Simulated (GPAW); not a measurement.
Runs of GPAW 26.7.0 on Si2Ru. The structure is cubic, space group Fm-3m (No. 225). The conventional cell has a = 5.683 Å, b = 5.683 Å, c = 5.683 Å, α = 90.00°, β = 90.00°, γ = 90.00°. Ru (site symmetry m-3m) has 8 Si at 2.46 Å as nearest neighbours. Si (site symmetry -43m) is surrounded by 4 Ru at 2.46 Å. The cell comes from a database or a generator and needn't be the stable form of this composition.

```tsv
cell	smearing	gap on the mesh (eV)	pressure (GPa)
as given	gaussian 0.05 eV	none	-7.4
as given	gaussian 0.02 eV	none	(a)
cell strained at random at fixed volume	improved-tetrahedron-method	none	-6.4
the cell as VASP's run set it	gaussian 0.05 eV	none	-7.4
```

Alike in all rows: task single point; level LDA; potentials or basis the program's PAW data sets (release 1.2.1) made for this functional, pw; no spin polarisation; k mesh 8 × 8 × 8; cutoff (eV) 600.

Q: Estimate the missing entries.

A: (a) -7.5.

A k mesh can miss the band edges, and the runs leave out spin-orbit coupling on Ru.

A gap of «none» marks a metal or a gap under the smearing width.

Not every run made on this cell is shown here.

Run times: 4 timed runs behind this (LDA single point; inputs of 3 atoms) took 23 s to 3.2 min of wall time each, on one thread of Arm Neoverse V1. The hosts were shared, so the times are rough.
